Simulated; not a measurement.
# CH₉BOSi₂: a spread of methods and bases

Aim: run CH₉BOSi₂ under a spread of inputs, and see what each costs and gives.

The runs use an electronic-structure code, Gaussian basis; the settings change from run to run.

## Step 1: The molecule

The geometry comes from an earlier relaxation with PBE0-D4 in a triple-zeta def2 set; it is a stationary point, not always the lowest conformer.

14 atoms, charge 0, spin multiplicity 1.

Atoms are counted from 1 here; the program's logs count them from 0.

Bond lengths: C1–Si2 1.882 Å, C1–H6 1.092 Å, C1–H7 1.092 Å, C1–H8 1.092 Å, Si2–Si3 2.347 Å, Si2–B4 2.021 Å, Si2–H9 1.495 Å, Si3–H10 1.491 Å, Si3–H11 1.490 Å, Si3–H12 1.489 Å, B4–O5 1.354 Å, B4–H13 1.206 Å, O5–H14 0.962 Å. Angles: Si2–C1–H6 111.5°, Si2–C1–H7 110.3°, Si2–C1–H8 110.5°, H6–C1–H7 108.3°, H6–C1–H8 108.3°, H7–C1–H8 107.8°, C1–Si2–Si3 110.4°, C1–Si2–B4 113.9°, C1–Si2–H9 110.3°, Si3–Si2–B4 107.0°, Si3–Si2–H9 105.8°, B4–Si2–H9 109.1°, Si2–Si3–H10 110.6°, Si2–Si3–H11 111.3°, Si2–Si3–H12 111.1°, H10–Si3–H11 107.7°, H10–Si3–H12 107.8°, H11–Si3–H12 108.1° and more.

Coordinates:

```mol
CH9BOSi2
  3D, bonds by distance, orders not assigned

 14 13  0  0  0  0  0  0  0  0999 V2000
   -0.7384   -0.6735    1.6523 C   0  0
   -0.2048   -0.6213   -0.1516 Si  0  0
    2.1074   -0.2517   -0.3093 Si  0  0
   -1.1089    0.8280   -1.2321 B   0  0
   -1.7675    1.8109   -0.5745 O   0  0
   -0.1918   -1.4376    2.2086 H   0  0
   -0.5583    0.2929    2.1284 H   0  0
   -1.8061   -0.8910    1.7296 H   0  0
   -0.4516   -1.9443   -0.8035 H   0  0
    2.4699    1.0669    0.2838 H   0  0
    2.8752   -1.3015    0.4180 H   0  0
    2.5554   -0.2511   -1.7296 H   0  0
   -1.0498    0.8653   -2.4363 H   0  0
   -2.1440    2.4789   -1.1550 H   0  0
  1  2  8  0
  2  3  8  0
  2  4  8  0
  4  5  8  0
  1  6  8  0
  1  7  8  0
  1  8  8  0
  2  9  8  0
  3 10  8  0
  3 11  8  0
  3 12  8  0
  4 13  8  0
  5 14  8  0
M  END
```

## Step 2: B2GP-PLYP/aug-cc-pVTZ

This run has atoms shaken by 0.08 Å.

in.yaml reads:

```yaml
crystal:
  periodic: [false, false, false]
  atoms:
    - {symbol: C, position_ang: [-0.578537, -0.748047, 1.542828]}
    - {symbol: Si, position_ang: [-0.070492, -0.601915, -0.085175]}
    - {symbol: Si, position_ang: [2.170242, -0.243771, -0.285080]}
    - {symbol: B, position_ang: [-1.073534, 0.914172, -1.220203]}
    - {symbol: O, position_ang: [-1.832678, 1.924201, -0.655443]}
    - {symbol: H, position_ang: [-0.275489, -1.502294, 2.160914]}
    - {symbol: H, position_ang: [-0.595353, 0.289733, 2.121870]}
    - {symbol: H, position_ang: [-1.771803, -0.971319, 1.719277]}
    - {symbol: H, position_ang: [-0.435906, -2.122667, -0.859769]}
    - {symbol: H, position_ang: [2.409094, 1.029278, 0.134443]}
    - {symbol: H, position_ang: [2.838672, -1.439303, 0.438800]}
    - {symbol: H, position_ang: [2.627517, -0.216182, -1.680155]}
    - {symbol: H, position_ang: [-1.082071, 0.913778, -2.539286]}
    - {symbol: H, position_ang: [-2.132217, 2.476107, -1.266683]}
basis:
  gaussian: {orbitals: aug-cc-pVTZ}
hamiltonian: {xc: {name: B2GP-PLYP}}
output: {forces: true}
```

Run with:

```bash
> dft run in.yaml --threads 4 --pin off --events-out ev --progress --plain --max-ram 10444MiB
```

Standard output (excerpt; [...] marks lines left out):

```text
Functional definition: B2GP-PLYP
  name "B2GP-PLYP"
  cite "Karton, Tarnopolsky, Lamère, Schatz & Martin, J. Phys. Chem. A 112, 12868 (2008) doi:10.1021/jp801805p"
  cite "Becke, Phys. Rev. A 38, 3098 (1988) doi:10.1103/PhysRevA.38.3098"
  cite "Lee, Yang & Parr, Phys. Rev. B 37, 785 (1988) doi:10.1103/PhysRevB.37.785"
[...]
2487 factors; integrals over basis functions are off by at most 1.2e-3 eV
[...]
mean field -19641.70658735 eV, -721.8194034582 hartree, gradient 9.7e-6 eV, S^2 0.000000; 0 other end points of the search recorded, 0 dependent functions left out
13 core orbitals not correlated: weight in the atoms' cores, before any rotation towards them, 1.000 or more for the frozen orbitals, at most 0.000 for the correlated occupied ones
reference -19641.70677401 eV, -721.8194103177 hartree; 15, 15 occupied and 417, 417 virtual orbitals, 2487 factors
second order -24.77726412 eV of doubles, -0.00000000 eV of singles
[...]
Total energy: -19650.62658909 eV, -722.1472074759 hartree
Atom 0 at    -0.578537    -0.748047     1.542828 Å, force    -6.119065     3.167777     4.825759 eV/Å
Atom 1 at    -0.070492    -0.601915    -0.085175 Å, force    -0.897781    -1.254021    -5.748008 eV/Å
Atom 2 at     2.170242    -0.243771    -0.285080 Å, force     0.256152    -3.280766    -0.736703 eV/Å
Atom 3 at    -1.073534     0.914172    -1.220203 Å, force    -0.497279    -0.151182    -1.182605 eV/Å
Atom 4 at    -1.832678     1.924201    -0.655443 Å, force     2.912531    -4.513714     3.790311 eV/Å
Atom 5 at    -0.275489    -1.502294     2.160914 Å, force     1.772785    -1.710214     1.520053 eV/Å
Atom 6 at    -0.595353     0.289733     2.121870 Å, force     0.640613    -2.122494    -1.065146 eV/Å
Atom 7 at    -1.771803    -0.971319     1.719277 Å, force     2.500877     0.589775    -1.216906 eV/Å
Atom 8 at    -0.435906    -2.122667    -0.859769 Å, force     0.593768     2.279812     0.991183 eV/Å
Atom 9 at     2.409094     1.029278     0.134443 Å, force     0.826506     2.499128     1.391812 eV/Å
Atom 10 at     2.838672    -1.439303     0.438800 Å, force    -0.133300     1.101947    -0.318204 eV/Å
Atom 11 at     2.627517    -0.216182    -1.680155 Å, force     0.018150    -0.230368    -0.291983 eV/Å
Atom 12 at    -1.082071     0.913778    -2.539286 Å, force     0.277024    -0.074464     2.042930 eV/Å
Atom 13 at    -2.132217     2.476107    -1.266683 Å, force    -2.150981     3.698783    -4.002494 eV/Å
Dipole moment:    -0.141639     0.269004     0.102472 e Å
```

It took 33 s on 4 threads of Intel Xeon 6975P-C, shared host; peak memory 2.7 GiB.

Largest force 8.412 eV/Å, dipole 1.54 D.

## Step 3: SPW92/aug-cc-pVTZ

This run has multiplicity 3, a point charge of 0.50 e beside it, high accuracy, the search for lower states set to off.

in.yaml reads:

```yaml
crystal:
  periodic: [false, false, false]
  atoms:
    - {symbol: C, position_ang: [-0.738374, -0.673494, 1.652335]}
    - {symbol: Si, position_ang: [-0.204759, -0.621285, -0.151603]}
    - {symbol: Si, position_ang: [2.107384, -0.251652, -0.309255]}
    - {symbol: B, position_ang: [-1.108867, 0.828037, -1.232066]}
    - {symbol: O, position_ang: [-1.767473, 1.810905, -0.574461]}
    - {symbol: H, position_ang: [-0.191750, -1.437594, 2.208573]}
    - {symbol: H, position_ang: [-0.558306, 0.292859, 2.128418]}
    - {symbol: H, position_ang: [-1.806079, -0.891004, 1.729623]}
    - {symbol: H, position_ang: [-0.451631, -1.944296, -0.803496]}
    - {symbol: H, position_ang: [2.469943, 1.066945, 0.283845]}
    - {symbol: H, position_ang: [2.875209, -1.301544, 0.417988]}
    - {symbol: H, position_ang: [2.555423, -0.251119, -1.729632]}
    - {symbol: H, position_ang: [-1.049807, 0.865309, -2.436333]}
    - {symbol: H, position_ang: [-2.144014, 2.478933, -1.155035]}
basis:
  gaussian: {orbitals: aug-cc-pVTZ, point_charges: [{charge: 0.50, position_ang: [5.634, 0.861, 0.786]}]}
magnetization: {spin_polarized: true, initial_magnetization: 2}
hamiltonian: {xc: {name: SPW92}}
accuracy: high
scf: {lower_state_search: off}
output: {forces: true}
```

The command is unchanged.

Standard output (excerpt; [...] marks lines left out):

```text
Functional definition: SPW92
  name "SPW92"
  cite "Dirac, Proc. Camb. Phil. Soc. 26, 376 (1930) doi:10.1017/S0305004100016108"
  cite "Slater, Phys. Rev. 81, 385 (1951) doi:10.1103/PhysRev.81.385"
  cite "Perdew & Wang, Phys. Rev. B 45, 13244 (1992) doi:10.1103/PhysRevB.45.13244"
[...]
6770 factors; integrals over basis functions are off by at most 4.6e-9 eV
[...]
mean field -19564.52615036 eV, -718.9830747134 hartree, gradient 6.1e-8 eV, S^2 2.002608; 0 other end points of the search recorded, 0 dependent functions left out
[...]
reference -19564.52616216 eV, -718.9830751473 hartree; 29, 27 occupied and 416, 418 virtual orbitals, 6770 factors
Total energy: -19564.52616216 eV, -718.9830751473 hartree
Atom 0 at    -0.738374    -0.673494     1.652335 Å, force    -0.113504     0.499732    -0.685540 eV/Å
[...]
Atom 6 at    -0.558306     0.292859     2.128418 Å, force     0.046031     0.240648     0.118092 eV/Å
Atom 7 at    -1.806079    -0.891004     1.729623 Å, force    -0.266292    -0.099178     0.020586 eV/Å
Atom 8 at    -0.451631    -1.944296    -0.803496 Å, force     0.016531    -0.103048    -0.123858 eV/Å
Atom 9 at     2.469943     1.066945     0.283845 Å, force     0.016533     0.158407     0.139085 eV/Å
Atom 10 at     2.875209    -1.301544     0.417988 Å, force     0.258727    -0.322483     0.258242 eV/Å
Atom 11 at     2.555423    -0.251119    -1.729632 Å, force    -0.046582    -0.031407    -0.139194 eV/Å
Atom 12 at    -1.049807     0.865309    -2.436333 Å, force     0.400550    -0.714026    -0.345319 eV/Å
Atom 13 at    -2.144014     2.478933    -1.155035 Å, force    -0.373059     0.564857    -0.108500 eV/Å
Dipole moment:    -1.131968     0.037854    -0.088823 e Å
Checks for a lower state left out: stability, starts, cluster_reference, orbital_swaps, neighbouring_geometries, increment
```

It took 37 s on 4 threads of Intel Xeon 6975P-C, shared host; peak memory 5.7 GiB.

Largest force 1.037 eV/Å, dipole 5.46 D, ⟨S²⟩ 2.003.

## Step 4: revPBE/def2-mTZVP

Options: charge +1, multiplicity 2, restricted open-shell orbitals, atoms shaken by 0.15 Å, a point charge of 1.00 e beside it, the search for lower states set to off.

in.yaml reads:

```yaml
crystal:
  periodic: [false, false, false]
  atoms:
    - {symbol: C, position_ang: [-0.975446, -0.821633, 1.628308]}
    - {symbol: Si, position_ang: [-0.202126, -0.770055, -0.367309]}
    - {symbol: Si, position_ang: [2.210297, -0.259397, -0.232529]}
    - {symbol: B, position_ang: [-1.154153, 0.784597, -1.113399]}
    - {symbol: O, position_ang: [-1.561047, 1.631861, -0.777795]}
    - {symbol: H, position_ang: [-0.303797, -1.662604, 2.144003]}
    - {symbol: H, position_ang: [-0.316045, 0.191171, 2.368366]}
    - {symbol: H, position_ang: [-1.718818, -0.939237, 1.588987]}
    - {symbol: H, position_ang: [-0.744789, -2.063924, -0.751218]}
    - {symbol: H, position_ang: [2.549272, 1.012111, 0.190140]}
    - {symbol: H, position_ang: [2.642693, -1.156473, 0.185696]}
    - {symbol: H, position_ang: [2.637290, -0.160527, -1.537841]}
    - {symbol: H, position_ang: [-1.081917, 1.063162, -2.377750]}
    - {symbol: H, position_ang: [-2.171133, 2.578591, -1.052783]}
basis:
  gaussian: {orbitals: def2-mTZVP, point_charges: [{charge: 1.00, position_ang: [7.141, -0.148, 0.481]}]}
total_charge: 1
magnetization: {spin_polarized: false, initial_magnetization: 1}
hamiltonian: {xc: {name: revPBE}}
scf: {lower_state_search: off}
```

Same command.

Standard output (excerpt; [...] marks lines left out):

```text
Functional definition: revPBE
  name "revPBE"
  cite "Zhang & Yang, Phys. Rev. Lett. 80, 890 (1998) doi:10.1103/PhysRevLett.80.890"
  cite "Perdew, Burke & Ernzerhof, Phys. Rev. Lett. 77, 3865 (1996) doi:10.1103/PhysRevLett.77.3865"
[...]
1334 factors; their error is unknown
[...]
mean field -19634.03160766 eV, -721.5373531570 hartree, gradient 7.3e-6 eV, S^2 0.750000; 0 other end points of the search recorded, 0 dependent functions left out
reference -19634.03167853 eV, -721.5373557614 hartree; 28, 27 occupied and 105, 106 virtual orbitals, 1334 factors
Total energy: -19634.03167853 eV, -721.5373557614 hartree
Checks for a lower state left out: stability, starts, cluster_reference, orbital_swaps, neighbouring_geometries, increment
```

Wall time 0.8 s (4 threads of Intel Xeon 6975P-C, shared host).

## Step 5: r2SCAN/ANO-RCC-VTZP

This run has charge +1, multiplicity 2, atoms shaken by 0.08 Å, rVV10 dispersion.

in.yaml reads:

```yaml
crystal:
  periodic: [false, false, false]
  atoms:
    - {symbol: C, position_ang: [-0.689389, -0.638336, 1.625838]}
    - {symbol: Si, position_ang: [-0.168651, -0.578666, -0.124925]}
    - {symbol: Si, position_ang: [2.241751, -0.316246, -0.347686]}
    - {symbol: B, position_ang: [-1.113779, 0.799006, -1.271740]}
    - {symbol: O, position_ang: [-1.772489, 1.703686, -0.506832]}
    - {symbol: H, position_ang: [-0.194104, -1.414874, 2.258969]}
    - {symbol: H, position_ang: [-0.463289, 0.250019, 2.071120]}
    - {symbol: H, position_ang: [-1.812422, -0.875100, 1.757350]}
    - {symbol: H, position_ang: [-0.476015, -1.891143, -0.775843]}
    - {symbol: H, position_ang: [2.471376, 1.070412, 0.047313]}
    - {symbol: H, position_ang: [2.864555, -1.290792, 0.414888]}
    - {symbol: H, position_ang: [2.570750, -0.264304, -1.764119]}
    - {symbol: H, position_ang: [-0.958788, 0.767833, -2.464979]}
    - {symbol: H, position_ang: [-2.051420, 2.372076, -1.158267]}
basis:
  gaussian: {orbitals: ANO-RCC-VTZP}
total_charge: 1
magnetization: {spin_polarized: true, initial_magnetization: 1}
hamiltonian: {xc: {name: r2SCAN}, dispersion: rvv10}
output: {forces: true}
```

Same command.

Standard output (excerpt; [...] marks lines left out):

```text
Functional definition: r2SCAN+rVV10
  name "r2SCAN+rVV10"
  cite "Furness, Kaplan, Ning, Perdew & Sun, J. Phys. Chem. Lett. 11, 8208 (2020) doi:10.1021/acs.jpclett.0c02405"
  cite "Furness, Kaplan, Ning, Perdew & Sun, J. Phys. Chem. Lett. 11, 9248 (2020) doi:10.1021/acs.jpclett.0c03077"
  cite "Vydrov & Van Voorhis, J. Chem. Phys. 133, 244103 (2010) doi:10.1063/1.3521275"
  cite "Sabatini, Gorni & de Gironcoli, Phys. Rev. B 87, 041108(R) (2013) doi:10.1103/PhysRevB.87.041108"
  cite "Ning et al., Phys. Rev. B 106, 075422 (2022) doi:10.1103/PhysRevB.106.075422"
  parent "r2scan"
[...]
1912 factors; their error is unknown
[...]
mean field -19685.51814083 eV, -723.4294483522 hartree, gradient 5.0e-5 eV, S^2 0.762985; 4 other end points of the search recorded, 0 dependent functions left out
[...]
Atom 4 at    -1.772489     1.703686    -0.506832 Å, force     0.886707    -0.965342    -1.852072 eV/Å
Atom 5 at    -0.194104    -1.414874     2.258969 Å, force    -0.157056     0.233532    -0.719662 eV/Å
Atom 6 at    -0.463289     0.250019     2.071120 Å, force     0.312264     2.652242     1.414140 eV/Å
Atom 7 at    -1.812422    -0.875100     1.757350 Å, force     1.531099     0.454667    -0.367549 eV/Å
Atom 8 at    -0.476015    -1.891143    -0.775843 Å, force     0.041244     0.108079    -0.041115 eV/Å
Atom 9 at     2.471376     1.070412     0.047313 Å, force    -0.020088     0.312478     0.595763 eV/Å
Atom 10 at     2.864555    -1.290792     0.414888 Å, force     0.624650    -1.635892     1.242051 eV/Å
Atom 11 at     2.570750    -0.264304    -1.764119 Å, force    -0.109349    -0.490619    -0.561592 eV/Å
Atom 12 at    -0.958788     0.767833    -2.464979 Å, force    -0.151270    -0.136011     0.160748 eV/Å
Atom 13 at    -2.051420     2.372076    -1.158267 Å, force    -0.554062     0.405374     0.554446 eV/Å
Dipole moment:    -0.064295     0.179650    -0.274760 e Å
```

Wall time 20 s (4 threads of Intel Xeon 6975P-C, shared host); peak memory 0.98 GiB.

Largest force 3.257 eV/Å, ⟨S²⟩ 0.763.

## Step 6: CAM-B3LYP/def2-SVPD

Options: a grid of angular degree 23, D4 dispersion, relativity set to none.

in.yaml reads:

```yaml
crystal:
  periodic: [false, false, false]
  atoms:
    - {symbol: C, position_ang: [-0.738374, -0.673494, 1.652335]}
    - {symbol: Si, position_ang: [-0.204759, -0.621285, -0.151603]}
    - {symbol: Si, position_ang: [2.107384, -0.251652, -0.309255]}
    - {symbol: B, position_ang: [-1.108867, 0.828037, -1.232066]}
    - {symbol: O, position_ang: [-1.767473, 1.810905, -0.574461]}
    - {symbol: H, position_ang: [-0.191750, -1.437594, 2.208573]}
    - {symbol: H, position_ang: [-0.558306, 0.292859, 2.128418]}
    - {symbol: H, position_ang: [-1.806079, -0.891004, 1.729623]}
    - {symbol: H, position_ang: [-0.451631, -1.944296, -0.803496]}
    - {symbol: H, position_ang: [2.469943, 1.066945, 0.283845]}
    - {symbol: H, position_ang: [2.875209, -1.301544, 0.417988]}
    - {symbol: H, position_ang: [2.555423, -0.251119, -1.729632]}
    - {symbol: H, position_ang: [-1.049807, 0.865309, -2.436333]}
    - {symbol: H, position_ang: [-2.144014, 2.478933, -1.155035]}
basis:
  gaussian: {orbitals: def2-SVPD, final_grid: {core_spheres: 8, valence_spheres: 7, degree: 23}}
hamiltonian: {xc: {name: CAM-B3LYP}, dispersion: d4, pseudopotentials: {relativity: none}}
output: {forces: true}
```

Same command.

Standard output (excerpt; [...] marks lines left out):

```text
Functional definition: CAM-B3LYP
  name "CAM-B3LYP"
  cite "Yanai, Tew & Handy, Chem. Phys. Lett. 393, 51 (2004) doi:10.1016/j.cplett.2004.06.011"
  cite "Iikura, Tsuneda, Yanai & Hirao, J. Chem. Phys. 115, 3540 (2001) doi:10.1063/1.1383587"
  cite "Becke, Phys. Rev. A 38, 3098 (1988) doi:10.1103/PhysRevA.38.3098"
  cite "Lee, Yang & Parr, Phys. Rev. B 37, 785 (1988) doi:10.1103/PhysRevB.37.785"
  cite "Vosko, Wilk & Nusair, Can. J. Phys. 58, 1200 (1980) doi:10.1139/p80-159"
[...]
  # Exact exchange under (alpha + beta erf(omega r))/r, Becke's under what is left of 1/r.
[...]
1563 factors; their error is unknown
729 factors; integrals over basis functions are off by at most 6.7e-6 eV
[...]
mean field -19654.11980563 eV, -722.2755808160 hartree, gradient 5.2e-5 eV, S^2 0.000000; 0 other end points of the search recorded, 0 dependent functions left out
[...]
Atom 4 at    -1.767473     1.810905    -0.574461 Å, force     0.041935    -0.060830    -0.084075 eV/Å
Atom 5 at    -0.191750    -1.437594     2.208573 Å, force     0.100562    -0.148437     0.121302 eV/Å
Atom 6 at    -0.558306     0.292859     2.128418 Å, force     0.025121     0.190183     0.119096 eV/Å
Atom 7 at    -1.806079    -0.891004     1.729623 Å, force    -0.208531    -0.039547     0.042242 eV/Å
Atom 8 at    -0.451631    -1.944296    -0.803496 Å, force    -0.015042    -0.026019     0.005075 eV/Å
Atom 9 at     2.469943     1.066945     0.283845 Å, force     0.006940     0.019738     0.007104 eV/Å
Atom 10 at     2.875209    -1.301544     0.417988 Å, force     0.006377    -0.010149     0.006997 eV/Å
Atom 11 at     2.555423    -0.251119    -1.729632 Å, force     0.004539     0.001149    -0.018395 eV/Å
Atom 12 at    -1.049807     0.865309    -2.436333 Å, force    -0.016327     0.041079    -0.118883 eV/Å
Atom 13 at    -2.144014     2.478933    -1.155035 Å, force    -0.063285     0.105639     0.012956 eV/Å
Dipole moment:    -0.296944     0.238118    -0.105330 e Å
```

Wall time 1.9 s (4 threads of Intel Xeon 6975P-C, shared host); peak memory 0.66 GiB.

Largest force 0.226 eV/Å, dipole 1.90 D.

## Step 7: SPW92/6-31G*

Options: atoms shaken by 0.15 Å, a grid of angular degree 23.

in.yaml reads:

```yaml
crystal:
  periodic: [false, false, false]
  atoms:
    - {symbol: C, position_ang: [-0.615594, -0.722119, 1.909672]}
    - {symbol: Si, position_ang: [-0.111782, -0.528294, -0.143655]}
    - {symbol: Si, position_ang: [1.887029, -0.028137, -0.367867]}
    - {symbol: B, position_ang: [-1.331251, 0.877882, -1.114826]}
    - {symbol: O, position_ang: [-1.775705, 1.649593, -0.488265]}
    - {symbol: H, position_ang: [-0.252670, -1.597834, 2.110590]}
    - {symbol: H, position_ang: [-0.509336, 0.461751, 1.933501]}
    - {symbol: H, position_ang: [-1.413623, -0.731944, 1.668880]}
    - {symbol: H, position_ang: [-0.344564, -1.974814, -0.879483]}
    - {symbol: H, position_ang: [2.516547, 0.928769, 0.203014]}
    - {symbol: H, position_ang: [2.694867, -1.468575, 0.365667]}
    - {symbol: H, position_ang: [2.458141, -0.316219, -1.753563]}
    - {symbol: H, position_ang: [-1.144163, 0.848336, -2.432126]}
    - {symbol: H, position_ang: [-2.223169, 2.513421, -0.935061]}
basis:
  gaussian: {orbitals: "6-31G*", final_grid: {core_spheres: 8, valence_spheres: 7, degree: 23}}
hamiltonian: {xc: {name: SPW92}}
output: {forces: true}
```

The command is unchanged.

Standard output (excerpt; [...] marks lines left out):

```text
Functional definition: SPW92
  name "SPW92"
  cite "Dirac, Proc. Camb. Phil. Soc. 26, 376 (1930) doi:10.1017/S0305004100016108"
  cite "Slater, Phys. Rev. 81, 385 (1951) doi:10.1103/PhysRev.81.385"
  cite "Perdew & Wang, Phys. Rev. B 45, 13244 (1992) doi:10.1103/PhysRevB.45.13244"
[...]
1259 factors; their error is unknown
[...]
mean field -19555.92181524 eV, -718.6668712302 hartree, gradient 4.8e-5 eV, S^2 0.000000; 0 other end points of the search recorded, 0 dependent functions left out
[...]
reference -19555.92185232 eV, -718.6668725930 hartree; 28, 28 occupied and 73, 73 virtual orbitals, 1259 factors
Total energy: -19555.92185232 eV, -718.6668725930 hartree
Atom 0 at    -0.615594    -0.722119     1.909672 Å, force    15.659726     8.705538    -0.620929 eV/Å
Atom 1 at    -0.111782    -0.528294    -0.143655 Å, force    -4.992541    -2.457613     0.836757 eV/Å
[...]
Atom 4 at    -1.775705     1.649593    -0.488265 Å, force   -11.849454    20.273963    13.107327 eV/Å
Atom 5 at    -0.252670    -1.597834     2.110590 Å, force     3.245091    -4.832129     2.560032 eV/Å
Atom 6 at    -0.509336     0.461751     1.933501 Å, force     1.045387    -2.316906     1.662603 eV/Å
Atom 7 at    -1.413623    -0.731944     1.668880 Å, force   -19.831461    -1.081586    -4.913921 eV/Å
Atom 8 at    -0.344564    -1.974814    -0.879483 Å, force     0.418876     1.371198     0.652427 eV/Å
Atom 9 at     2.516547     0.928769     0.203014 Å, force     2.808550     4.937763     2.739330 eV/Å
Atom 10 at     2.694867    -1.468575     0.365667 Å, force    -1.063876     1.965761    -0.799107 eV/Å
Atom 11 at     2.458141    -0.316219    -1.753563 Å, force    -0.225232     0.427900     0.144350 eV/Å
Atom 12 at    -1.144163     0.848336    -2.432126 Å, force    -0.603467     0.146930     1.476875 eV/Å
Atom 13 at    -2.223169     2.513421    -0.935061 Å, force     0.827761    -1.883041     1.085539 eV/Å
Dipole moment:    -0.616861     0.763536    -0.102207 e Å
```

Run time: 0.35 s. Hardware: 4 threads of Intel Xeon 6975P-C, shared host.

Largest force 26.893 eV/Å, dipole 4.74 D.

(Continued in part 2 of 2.)
